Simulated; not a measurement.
# Rb3Sr (Fm-3m): convergence test of the k-point mesh, by script

How fine a k-point mesh does Rb3Sr (Fm-3m) need? The task is a convergence test of the k-point mesh, for Rb3Sr (Fm-3m).

All numbers are computed with an electronic-structure code, driven from Python. Level of theory: DFT r2SCAN, plane waves, PAW.

## (1) The structure

It takes space group Fm-3m (No. 225, cubic). The conventional cell has a = 10.881 Å, b = 10.881 Å, c = 10.881 Å, α = 90.00°, β = 90.00°, γ = 90.00°.

The script holds or builds the structure itself.

## (2) The code

File kconv_rb3sr.py:

```python
import dft as az
import pandas as pd


def main() -> None:
    xtal = (
        az.Lattice.of((0.0, 5.440288, 5.440288), (5.440288, 0.0, 5.440288), (5.440288, 5.440288, 0.0))
        .atom("Rb", (0.25, 0.25, 0.25))
        .atom("Rb", (0.75, 0.75, 0.75))
        .atom("Rb", (0.5, 0.5, 0.5))
        .atom("Sr", (0.0, 0.0, 0.0))
    )

    model = (
        xtal.calculation()
        .functional("r2scan")
        .basis(550, density_ratio=4)
        .occupations("cold")
        .scf(tolerance=1e-07)
    )

    rows = []
    for value in [(2, 2, 2), (3, 3, 3), (4, 4, 4), (5, 5, 5)]:
        rep = model.kpoints(*value).run(threads=1, backend="cpu").report
        rows.append((value, rep["free_energy_ev"] / len(rep["lattice"]["sites"]), rep["n_iterations"], rep["n_kpoints"]))

    table = pd.DataFrame(rows, columns=["mesh", "F/atom (eV)", "iterations", "k-points"])
    print(table.round(5).to_string(index=False))

    for row in rows[:-1]:
        shift = 1000 * (row[1] - rows[-1][1])
        print(f"{row[0]}: {shift:+.2f} meV/atom" + ("  (within 5 meV)" if abs(shift) < 5 else ""))


if __name__ == "__main__":
    main()
```

## (3) What the engine is handed

The engine receives this input (first run):

```yaml
crystal:
  lattice:
    - [0.0, 5.440288, 5.440288]
    - [5.440288, 0.0, 5.440288]
    - [5.440288, 5.440288, 0.0]
  atoms:
    - { symbol: Rb, position: [0.25, 0.25, 0.25] }
    - { symbol: Rb, position: [0.75, 0.75, 0.75] }
    - { symbol: Rb, position: [0.5, 0.5, 0.5] }
    - { symbol: Sr, position: [0.0, 0.0, 0.0] }
basis:
  ecutwfc: 550.0
  ecutrho_ratio: 4
kpoints:
  mp_grid:
    grid: [2, 2, 2]
hamiltonian:
  xc: r2scan
scf:
  convergence:
    dr2_threshold: 1.0e-07
  occupations:
    method: cold
```

## (4) The run

Launch:

```sh
$ python kconv_rb3sr.py
```

The program printed:

```text
     mesh  F/atom (eV)  iterations  k-points
(2, 2, 2)  -3347.17842           7         3
(3, 3, 3)  -3347.17214           7         4
(4, 4, 4)  -3347.14405           8         8
(5, 5, 5)  -3347.14226           7        10
(2, 2, 2): -36.16 meV/atom
(3, 3, 3): -29.88 meV/atom
(4, 4, 4): -1.79 meV/atom  (within 5 meV)
```

Run time: 35 s. Hardware: 1 thread of Intel Xeon Platinum 8488C (Sapphire Rapids), shared host; peak memory 1.3 GiB.

## (5) What changed from run to run

The engine's inputs for the other runs:

Run 2, against run 1:

```diff
@@ -16 +16 @@
-    grid: [2, 2, 2]
+    grid: [3, 3, 3]
```

Run 3, against run 1:

```diff
@@ -16 +16 @@
-    grid: [2, 2, 2]
+    grid: [4, 4, 4]
```

Run 4, against run 1:

```diff
@@ -16 +16 @@
-    grid: [2, 2, 2]
+    grid: [5, 5, 5]
```

Lines on the test bed's own set-up are left out of the output.

## (6) What each run gave

The 4 runs, in the order started:

| run | k mesh | energy from run 4 (meV/atom) | SCF cycles | CPU time (s) |
| --- | --- | --- | --- | --- |
| 1 | [2, 2, 2] | -36.16 | 7 | 5.7 |
| 2 | [3, 3, 3] | -29.88 | 7 | 6.4 |
| 3 | [4, 4, 4] | -1.79 | 8 | 11 |
| 4 | [5, 5, 5] | 0.00 | 7 | 11 |

Energies are free energies F = E - TS of the smeared occupations. 

## (7) Summary of results

```
                              quantity           value
                         runs compared               4
       last run but one, from the last  -1.79 meV/atom
within 5 meV/atom of the last run from       [4, 4, 4]
```

From 4×4×4 on it stays within 5 meV an atom of the value at 5×5×5; the first row (2×2×2) is off by 36.2 meV and the last but one by 1.79 meV. That rests on few rows after larger swings, so the series isn't shown to be converged. The last run costs about 1.9 times the first. This cell is a computed structure, which may not be the phase found in nature. Shifts are counted from the finest mesh, which is itself no proven limit.
